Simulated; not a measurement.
# Hf: a two-dimensional strain map

This session takes Hf and sets out to map the energy over biaxial and axial strain.

Computed with an electronic-structure code (DFT r2SCAN, scalar-relativistic, plane waves, PAW, unless a step's input says otherwise).

### 1 Starting point

Symmetry: Im-3m, No. 229, cubic system. Conventional cell: a = 3.610 Å, b = 3.610 Å, c = 3.610 Å, α = 90.00°, β = 90.00°, γ = 90.00°. Hf (site symmetry m-3m) is surrounded by 8 Hf at 3.13 Å.

As a file:

```
Hf
1.0
    -1.80500    1.80500    1.80500
     1.80500   -1.80500    1.80500
     1.80500    1.80500   -1.80500
Hf
1
Direct
  0.00000 0.00000 0.00000
```

No relaxation comes first: the listed cell is the starting point.

### 2 The reference cell

Reference values: F = -15732.8399 eV; pressure -5.42 GPa; largest force 0.000 eV/Å; gap on the mesh none (metal). It was computed beforehand with the settings of the runs below.

### 3 The scan: a two-dimensional strain map

The cell is strained by p along both x and y and by q along z, with fractional coordinates fixed.

### 4 At p = -0.030, q = -0.030

File input.yaml:

```yaml
crystal:
  lattice:
    - [-1.75085, 1.75085, 1.75085]
    - [1.75085, -1.75085, 1.75085]
    - [1.75085, 1.75085, -1.75085]
  atoms:
    - { symbol: Hf, position: [0.0, 0.0, 0.0] }
basis:
  ecutwfc: 500
kpoints:
  mp_grid: { grid: [18, 18, 18] }
hamiltonian:
  xc: r2scan
scf:
  occupations: { method: gaussian, width: 0.15 }
output:
  forces: true
  stress: true
  eigenvalues: true
```

Launch:

```
> dft run input.yaml --threads 1 --pin off --max-ram 2560MiB --backend cpu --events-out ev --progress --plain --runs-dir out
```

The program printed, shortened:

```text
Warning: RAYON_NUM_THREADS=1 ignored (pool sized by the plan → 1); use --threads N
[...]
Pseudopotentials: kind: paw
Pseudopotential: Hf, paw, valence charge 26, recommended cutoff 500 eV (meta_gga), Hf.paw
Functional definition: r2SCAN
[...]
Crystal: 1 atoms, lattice volume = 21.469 Å³
Basis set: ecut = 500 eV, 555 PW (Γ), exchange–correlation on 96×96×96 points (64 copies of the dense FFT grid, shifted against one another)
Bands: 17, of which v1, the nominal top of the filled ones, is band 13 counted from 1 (12 counted from 0)
Symmetry: 48 space group operations
Space group: Im-3m (ITA 229), of the structure as read, at distance tolerance 2.8e-5 Å
k-points: 195 of 5832
[...]
SCF converged after 7 iterations
Free energy (F): -15732.856479 eV
[...]
E sigma→0 (E₀):  -15732.847087 eV
Entropy (-TS):   -0.018784 eV (-18.784 meV/atom)
Fermi energy:    20.371176 eV
[...]
--- Forces (eV/Å), atoms counted from 1 ---
  atom   1  Hf     0.00000000     0.00000000     0.00000000
[...]
--- Stress (GPa, compression-positive) ---
        3.427053      -0.000000      -0.000000
        0.000000       3.427053      -0.000000
       -0.000000       0.000000       3.427053
  P = ⅓ Tr σ = 3.4271 GPa (34.271 kbar)
--- Band table (eV; the first three rows and the last of 195) ---
  k-point 0: bands = ["-42.8328", "-10.3949", "-10.3949", "-10.3949", "8.7480", "8.7480", "8.7480", "8.8371", "8.8371", "8.8371", "8.8689", "12.8590", "22.1482", "22.1482", "22.1482", "25.0994", "25.0994"]
[...]
```

It took 7.2 s on 1 thread of Arm Neoverse V2, shared host; peak memory 0.41 GiB.

### 5 At p = -0.030, q = 0.000

File input.yaml:

```yaml
crystal:
  lattice:
    - [-1.75085, 1.75085, 1.805]
    - [1.75085, -1.75085, 1.805]
    - [1.75085, 1.75085, -1.805]
  atoms:
    - { symbol: Hf, position: [0.0, 0.0, 0.0] }
basis:
  ecutwfc: 500
kpoints:
  mp_grid: { grid: [18, 18, 18] }
hamiltonian:
  xc: r2scan
scf:
  occupations: { method: gaussian, width: 0.15 }
output:
  forces: true
  stress: true
  eigenvalues: true
  write_density: true
  write_potential: true
  elf: true
  volumetric_format: npy
```

Launch:

```
> dft run input.yaml --threads 1 --pin off --max-ram 2560MiB --backend cpu --events-out ev --progress --plain --runs-dir out
```

The program printed, shortened:

```text
[...]
SCF converged after 7 iterations
Free energy (F): -15732.865822 eV
[...]
E sigma→0 (E₀):  -15732.855305 eV
Entropy (-TS):   -0.021034 eV (-21.034 meV/atom)
Fermi energy:    19.704259 eV
[...]
--- Forces (eV/Å), atoms counted from 1 ---
  atom   1  Hf     0.00000000    -0.00000000     0.00000000
[...]
--- Stress (GPa, compression-positive) ---
       -0.265800       0.000000       0.000000
        0.000000      -0.265800       0.000000
        0.000000       0.000000       1.251383
  P = ⅓ Tr σ = 0.2399 GPa (2.399 kbar)
--- Band table (eV; the first three rows and the last of 480) ---
  k-point 0: bands = ["-43.5940", "-11.1873", "-11.1850", "-11.1850", "7.9812", "7.9843", "7.9843", "8.0598", "8.0665", "8.0665", "8.0930", "12.2797", "21.3374", "21.3374", "21.7025", "24.0581", "24.5525"]
[...]
```

Run time: 25 s. Hardware: 1 thread of Arm Neoverse V2, shared host; peak memory 0.51 GiB.

Axes a, b and c in the maps are those of this run's conventional cell (a, b, c = 3.502, 3.502, 3.610 Å).

Density in a lattice plane of the grid's cell (edges 3.50 and 3.61 Å, at 0.000 of the third edge), which holds Hf.

Ten even steps from ' ' (0.17 e/Å³) to '@' (35.53 e/Å³):
```
%%##++--..                              ..--++##
++++--::..                              ..::--++
::::::..                                  ..::::
....                                          ..
                                                
                                                
                                                
                                                
                                                
                                                
                                                
                                                
                                                
                                                
                                                
....                                          ..
::::::..                                  ..::::
++++--::..                              ..::--++
%%##++--..                              ..--++##
@@%%**==::..                          ..::==**%%
```
Columns run along the first of these edges and rows up along the second, over one cell in 24 and 20 even steps from the bottom left corner. Atoms in the plane (fractional): Hf at (0.00, 0.00).

ELF in the same plane.

Values, 12 rows by 12 columns:
```
0.82 0.83 0.75 0.37 0.14 0.34 0.51 0.34 0.14 0.37 0.75 0.83
0.80 0.74 0.52 0.22 0.19 0.45 0.59 0.45 0.18 0.22 0.52 0.74
0.40 0.34 0.21 0.18 0.34 0.55 0.62 0.55 0.34 0.18 0.21 0.34
0.13 0.14 0.19 0.34 0.51 0.57 0.59 0.57 0.51 0.34 0.19 0.14
0.33 0.37 0.46 0.54 0.56 0.53 0.51 0.53 0.56 0.54 0.46 0.37
0.52 0.55 0.59 0.60 0.56 0.50 0.47 0.50 0.56 0.60 0.59 0.55
0.33 0.37 0.46 0.54 0.56 0.53 0.51 0.53 0.56 0.54 0.46 0.37
0.13 0.14 0.19 0.34 0.51 0.57 0.59 0.57 0.51 0.34 0.19 0.14
0.40 0.34 0.21 0.18 0.34 0.55 0.62 0.55 0.34 0.18 0.21 0.34
0.80 0.74 0.52 0.22 0.18 0.45 0.59 0.45 0.19 0.22 0.52 0.74
0.82 0.83 0.75 0.37 0.14 0.34 0.51 0.34 0.14 0.37 0.75 0.83
0.76 0.82 0.81 0.45 0.13 0.29 0.47 0.29 0.13 0.45 0.81 0.82
```
Columns run along the first of these edges and rows up along the second, over one cell in 12 and 12 even steps from the bottom left corner. Atoms in the plane (fractional): Hf at (0.00, 0.00).

Both are smooth fields of the valence electrons: close to the nuclei they are not physical.

Maxima of ELF outside the ion cores: 0.62 between the atoms, 1.9 Å from Hf.

### 6 p = -0.030, q = 0.030

File input.yaml:

```yaml
crystal:
  lattice:
    - [-1.75085, 1.75085, 1.85915]
    - [1.75085, -1.75085, 1.85915]
    - [1.75085, 1.75085, -1.85915]
  atoms:
    - { symbol: Hf, position: [0.0, 0.0, 0.0] }
basis:
  ecutwfc: 500
kpoints:
  mp_grid: { grid: [18, 18, 18] }
hamiltonian:
  xc: r2scan
scf:
  occupations: { method: gaussian, width: 0.15 }
output:
  forces: true
  stress: true
  eigenvalues: true
```

Launch:

```
> dft run input.yaml --threads 1 --pin off --max-ram 2560MiB --backend cpu --events-out ev --progress --plain --runs-dir out
```

The program printed, shortened:

```text
[...]
SCF converged after 7 iterations
Free energy (F): -15732.867811 eV
[...]
E sigma→0 (E₀):  -15732.856400 eV
Entropy (-TS):   -0.022821 eV (-22.821 meV/atom)
Fermi energy:    19.082672 eV
[...]
--- Forces (eV/Å), atoms counted from 1 ---
  atom   1  Hf     0.00000000    -0.00000000    -0.00000000
[...]
--- Stress (GPa, compression-positive) ---
       -3.532783      -0.000000       0.000000
       -0.000000      -3.532783       0.000000
       -0.000000      -0.000000      -0.239449
  P = ⅓ Tr σ = -2.4350 GPa (-24.350 kbar)
--- Band table (eV; the first three rows and the last of 480) ---
  k-point 0: bands = ["-44.3243", "-11.9424", "-11.9399", "-11.9399", "7.2478", "7.2525", "7.2525", "7.3164", "7.3287", "7.3287", "7.3502", "11.7369", "20.5907", "20.5907", "21.2752", "23.0750", "23.9893"]
[...]
```

Run time: 19 s. Hardware: 1 thread of Arm Neoverse V2, shared host; peak memory 0.52 GiB.

### 7 p = 0.000, q = -0.030

input.yaml, as its differences from that of step 6:

```diff
@@ -2,5 +2,5 @@
   lattice:
-    - [-1.75085, 1.75085, 1.85915]
-    - [1.75085, -1.75085, 1.85915]
-    - [1.75085, 1.75085, -1.85915]
+    - [-1.805, 1.805, 1.75085]
+    - [1.805, -1.805, 1.75085]
+    - [1.805, 1.805, -1.75085]
   atoms:
```

Launch:

```
> dft run input.yaml --threads 1 --pin off --max-ram 2560MiB --backend cpu --events-out ev --progress --plain --runs-dir out
```

The program printed, shortened:

```text
[...]
SCF converged after 7 iterations
Free energy (F): -15732.860858 eV
[...]
E sigma→0 (E₀):  -15732.849998 eV
Entropy (-TS):   -0.021720 eV (-21.720 meV/atom)
Fermi energy:    19.052500 eV
[...]
--- Forces (eV/Å), atoms counted from 1 ---
  atom   1  Hf     0.00000000     0.00000000     0.00000000
[...]
--- Stress (GPa, compression-positive) ---
       -2.011939      -0.000000       0.000000
       -0.000000      -2.011939       0.000000
        0.000000      -0.000000      -4.022529
  P = ⅓ Tr σ = -2.6821 GPa (-26.821 kbar)
--- Band table (eV; the first three rows and the last of 480) ---
  k-point 0: bands = ["-44.3422", "-11.9609", "-11.9609", "-11.9579", "7.2313", "7.2313", "7.2339", "7.3043", "7.3043", "7.3093", "7.3318", "11.7209", "20.5311", "20.9004", "20.9004", "23.2886", "23.7856"]
[...]
```

Wall time 19 s (1 thread of Arm Neoverse V2, shared host); peak memory 0.52 GiB.

### 8 Point p = 0.000, q = 0.030

input.yaml, as its differences from that of step 7:

```diff
@@ -2,5 +2,5 @@
   lattice:
-    - [-1.805, 1.805, 1.75085]
-    - [1.805, -1.805, 1.75085]
-    - [1.805, 1.805, -1.75085]
+    - [-1.805, 1.805, 1.85915]
+    - [1.805, -1.805, 1.85915]
+    - [1.805, 1.805, -1.85915]
   atoms:
```

Launch:

```
> dft run input.yaml --threads 1 --pin off --max-ram 2560MiB --backend cpu --events-out ev --progress --plain --runs-dir out
```

The program printed, shortened:

```text
Warning: RAYON_NUM_THREADS=1 ignored (pool sized by the plan → 1); use --threads N
[...]
Pseudopotentials: kind: paw
Pseudopotential: Hf, paw, valence charge 26, recommended cutoff 500 eV (meta_gga), Hf.paw
Functional definition: r2SCAN
[...]
Crystal: 1 atoms, lattice volume = 24.229 Å³
Basis set: ecut = 500 eV, 611 PW (Γ), exchange–correlation on 96×96×96 points (64 copies of the dense FFT grid, shifted against one another)
[...]
  atom   1  Hf    -0.00000000     0.00000000    -0.00000000
[...]
--- Stress (GPa, compression-positive) ---
       -8.310909      -0.000000      -0.000000
       -0.000000      -8.310909       0.000000
       -0.000000       0.000000      -6.449079
  P = ⅓ Tr σ = -7.6903 GPa (-76.903 kbar)
--- Band table (eV; the first three rows and the last of 480) ---
  k-point 0: bands = ["-45.7746", "-13.4351", "-13.4340", "-13.4340", "5.7947", "5.7961", "5.7961", "5.8537", "5.8583", "5.8583", "5.8779", "10.6763", "19.3707", "19.3707", "19.6946", "21.8596", "22.2886"]
[...]
```

Run time: 19 s. Hardware: 1 thread of Arm Neoverse V2, shared host; peak memory 0.53 GiB.

### 9 p = 0.030, q = -0.030

input.yaml, as its differences from that of step 8:

```diff
@@ -2,5 +2,5 @@
   lattice:
-    - [-1.805, 1.805, 1.85915]
-    - [1.805, -1.805, 1.85915]
-    - [1.805, 1.805, -1.85915]
+    - [-1.85915, 1.85915, 1.75085]
+    - [1.85915, -1.85915, 1.75085]
+    - [1.85915, 1.85915, -1.75085]
   atoms:
```

Launch:

```
> dft run input.yaml --threads 1 --pin off --max-ram 2560MiB --backend cpu --events-out ev --progress --plain --runs-dir out
```

The program printed, shortened:

```text
[...]
SCF converged after 7 iterations
Free energy (F): -15732.823820 eV
[...]
E sigma→0 (E₀):  -15732.812420 eV
Entropy (-TS):   -0.022800 eV (-22.800 meV/atom)
Fermi energy:    17.841388 eV
[...]
--- Forces (eV/Å), atoms counted from 1 ---
  atom   1  Hf     0.00000000     0.00000000    -0.00000000
[...]
--- Stress (GPa, compression-positive) ---
       -6.498797       0.000000       0.000000
        0.000000      -6.498797       0.000000
        0.000000       0.000000      -9.830035
  P = ⅓ Tr σ = -7.6092 GPa (-76.092 kbar)
--- Band table (eV; the first three rows and the last of 480) ---
  k-point 0: bands = ["-45.7529", "-13.4143", "-13.4143", "-13.4067", "5.8162", "5.8162", "5.8197", "5.8761", "5.8761", "5.8837", "5.8997", "10.6908", "19.0554", "19.7507", "19.7507", "21.6140", "22.5346"]
[...]
```

Run time: 19 s. Hardware: 1 thread of Arm Neoverse V2, shared host; peak memory 0.53 GiB.

### 10 p = 0.030, q = 0.000

File input.yaml:

```yaml
crystal:
  lattice:
    - [-1.85915, 1.85915, 1.805]
    - [1.85915, -1.85915, 1.805]
    - [1.85915, 1.85915, -1.805]
  atoms:
    - { symbol: Hf, position: [0.0, 0.0, 0.0] }
basis:
  ecutwfc: 500
kpoints:
  mp_grid: { grid: [18, 18, 18] }
hamiltonian:
  xc: r2scan
scf:
  occupations: { method: gaussian, width: 0.15 }
output:
  forces: true
  stress: true
  eigenvalues: true
  write_density: true
  write_potential: true
  elf: true
  volumetric_format: npy
```

Launch:

```
> dft run input.yaml --threads 1 --pin off --max-ram 2560MiB --backend cpu --events-out ev --progress --plain --runs-dir out
```

The program printed, shortened:

```text
[...]
SCF converged after 7 iterations
Free energy (F): -15732.774120 eV
[...]
E sigma→0 (E₀):  -15732.761818 eV
Entropy (-TS):   -0.024603 eV (-24.603 meV/atom)
Fermi energy:    17.231758 eV
[...]
--- Forces (eV/Å), atoms counted from 1 ---
  atom   1  Hf     0.00000000    -0.00000000    -0.00000000
[...]
--- Stress (GPa, compression-positive) ---
       -9.119709       0.000000       0.000000
        0.000000      -9.119709       0.000000
        0.000000       0.000000     -11.238529
  P = ⅓ Tr σ = -9.8260 GPa (-98.260 kbar)
--- Band table (eV; the first three rows and the last of 480) ---
  k-point 0: bands = ["-46.4603", "-14.1373", "-14.1373", "-14.1358", "5.1081", "5.1081", "5.1092", "5.1632", "5.1632", "5.1663", "5.1833", "10.1879", "18.6425", "18.9697", "18.9697", "21.1622", "21.5933"]
[...]
```

Run time: 23 s. Hardware: 1 thread of Arm Neoverse V2, shared host; peak memory 0.53 GiB.

Axes a, b and c in the maps are those of this run's conventional cell (a, b, c = 3.718, 3.718, 3.610 Å).

Density in a lattice plane of the grid's cell (edges 3.72 and 3.61 Å, at 0.000 of the third edge), which holds Hf.

Ten even steps from ' ' (0.15 e/Å³) to '@' (35.53 e/Å³):
```
%%##++--..                              ..--++##
++==--::..                              ..::--==
::::....                                  ....::
....                                          ..
                                                
                                                
                                                
                                                
                                                
                                                
                                                
                                                
                                                
                                                
                                                
....                                          ..
::::....                                  ....::
++==--::..                              ..::--==
%%##++--..                              ..--++##
@@%%**==..                              ..==**%%
```
Columns run along the first of these edges and rows up along the second, over one cell in 24 and 20 even steps from the bottom left corner. Atoms in the plane (fractional): Hf at (0.00, 0.00).

ELF in the same plane.

Ten even steps from '0' (0.12) to '9' (0.84):
```
999996300135553100369999
999984200135653100247999
998753100245654200135789
776421001356665310012467
433200013456665431000233
110000134566666543100001
000112345666666654321100
112334566666666666543321
444556666665556666665544
555666776665556667766655
444556666665556666665544
112334566666666666543321
000112345666666654321100
110000134566666543100001
433200013456665431000233
776421001356665310012467
998753100245654200135789
999974200135653100248999
999996300135553100369999
899996300134543100369999
```
Columns run along the first of these edges and rows up along the second, over one cell in 24 and 20 even steps from the bottom left corner. Atoms in the plane (fractional): Hf at (0.00, 0.00).

Both are smooth fields of the valence electrons: close to the nuclei they are not physical.

The highest ELF values outside the cores: 0.64 between the atoms, 2.0 Å from Hf.

### 11 At p = 0.030, q = 0.030

File input.yaml:

```yaml
crystal:
  lattice:
    - [-1.85915, 1.85915, 1.85915]
    - [1.85915, -1.85915, 1.85915]
    - [1.85915, 1.85915, -1.85915]
  atoms:
    - { symbol: Hf, position: [0.0, 0.0, 0.0] }
basis:
  ecutwfc: 500
kpoints:
  mp_grid: { grid: [18, 18, 18] }
hamiltonian:
  xc: r2scan
scf:
  occupations: { method: gaussian, width: 0.15 }
output:
  forces: true
  stress: true
  eigenvalues: true
```

Launch:

```
> dft run input.yaml --threads 1 --pin off --max-ram 2560MiB --backend cpu --events-out ev --progress --plain --runs-dir out
```

The program printed, shortened:

```text
[...]
SCF converged after 7 iterations
Free energy (F): -15732.720187 eV
[...]
E sigma→0 (E₀):  -15732.707052 eV
Entropy (-TS):   -0.026269 eV (-26.269 meV/atom)
Fermi energy:    16.659622 eV
[...]
--- Forces (eV/Å), atoms counted from 1 ---
  atom   1  Hf     0.00000000     0.00000000    -0.00000000
[...]
--- Stress (GPa, compression-positive) ---
      -11.762118       0.000000       0.000000
        0.000000     -11.762118       0.000000
       -0.000000      -0.000000     -11.762118
  P = ⅓ Tr σ = -11.7621 GPa (-117.621 kbar)
--- Band table (eV; the first three rows and the last of 195) ---
  k-point 0: bands = ["-47.1319", "-14.8231", "-14.8231", "-14.8231", "4.4358", "4.4358", "4.4358", "4.4864", "4.4864", "4.4864", "4.5038", "9.7160", "18.2503", "18.2503", "18.2503", "20.7041", "20.7041"]
[...]
```

Run time: 7.6 s. Hardware: 1 thread of Arm Neoverse V2, shared host; peak memory 0.42 GiB.

### 12 p = -0.030, q = -0.015

input.yaml, as its differences from that of step 11:

```diff
@@ -2,5 +2,5 @@
   lattice:
-    - [-1.85915, 1.85915, 1.85915]
-    - [1.85915, -1.85915, 1.85915]
-    - [1.85915, 1.85915, -1.85915]
+    - [-1.75085, 1.75085, 1.777925]
+    - [1.75085, -1.75085, 1.777925]
+    - [1.75085, 1.75085, -1.777925]
   atoms:
```

Launch:

```
> dft run input.yaml --threads 1 --pin off --max-ram 2560MiB --backend cpu --events-out ev --progress --plain --runs-dir out
```

The program printed, shortened:

```text
[...]
SCF converged after 7 iterations
Free energy (F): -15732.862276 eV
[...]
E sigma→0 (E₀):  -15732.852435 eV
Entropy (-TS):   -0.019681 eV (-19.681 meV/atom)
Fermi energy:    20.031613 eV
[...]
--- Forces (eV/Å), atoms counted from 1 ---
  atom   1  Hf     0.00000000    -0.00000000     0.00000000
[...]
--- Stress (GPa, compression-positive) ---
        1.534562       0.000000       0.000000
        0.000000       1.534562       0.000000
        0.000000       0.000000       2.211360
  P = ⅓ Tr σ = 1.7602 GPa (17.602 kbar)
--- Band table (eV; the first three rows and the last of 480) ---
  k-point 0: bands = ["-43.2175", "-10.7961", "-10.7945", "-10.7945", "8.3602", "8.3620", "8.3620", "8.4440", "8.4475", "8.4475", "8.4766", "12.5645", "21.7344", "21.7344", "21.9228", "24.5712", "24.8279"]
[...]
```

Run time: 17 s. Hardware: 1 thread of Arm Neoverse V2, shared host; peak memory 0.52 GiB.

### 13 At p = -0.030, q = 0.015

input.yaml, as its differences from that of step 12:

```diff
@@ -2,5 +2,5 @@
   lattice:
-    - [-1.75085, 1.75085, 1.777925]
-    - [1.75085, -1.75085, 1.777925]
-    - [1.75085, 1.75085, -1.777925]
+    - [-1.75085, 1.75085, 1.832075]
+    - [1.75085, -1.75085, 1.832075]
+    - [1.75085, 1.75085, -1.832075]
   atoms:
```

Launch:

```
> dft run input.yaml --threads 1 --pin off --max-ram 2560MiB --backend cpu --events-out ev --progress --plain --runs-dir out
```

The program printed, shortened:

```text
Warning: RAYON_NUM_THREADS=1 ignored (pool sized by the plan → 1); use --threads N
[...]
Pseudopotentials: kind: paw
Pseudopotential: Hf, paw, valence charge 26, recommended cutoff 500 eV (meta_gga), Hf.paw
Functional definition: r2SCAN
[...]
Crystal: 1 atoms, lattice volume = 22.465 Å³
Basis set: ecut = 500 eV, 587 PW (Γ), exchange–correlation on 96×96×96 points (64 copies of the dense FFT grid, shifted against one another)
[...]
  atom   1  Hf     0.00000000     0.00000000     0.00000000
[...]
--- Stress (GPa, compression-positive) ---
       -1.955081       0.000000       0.000000
        0.000000      -1.955081       0.000000
        0.000000       0.000000       0.467920
  P = ⅓ Tr σ = -1.1474 GPa (-11.474 kbar)
--- Band table (eV; the first three rows and the last of 480) ---
  k-point 0: bands = ["-43.9630", "-11.5694", "-11.5668", "-11.5668", "7.6104", "7.6144", "7.6144", "7.6839", "7.6935", "7.6935", "7.7174", "12.0039", "20.9564", "20.9564", "21.4867", "23.5594", "24.2730"]
[...]
```

Run time: 23 s. Hardware: 1 thread of Arm Neoverse V2, shared host; peak memory 0.52 GiB.

[end of part 1 of 3]
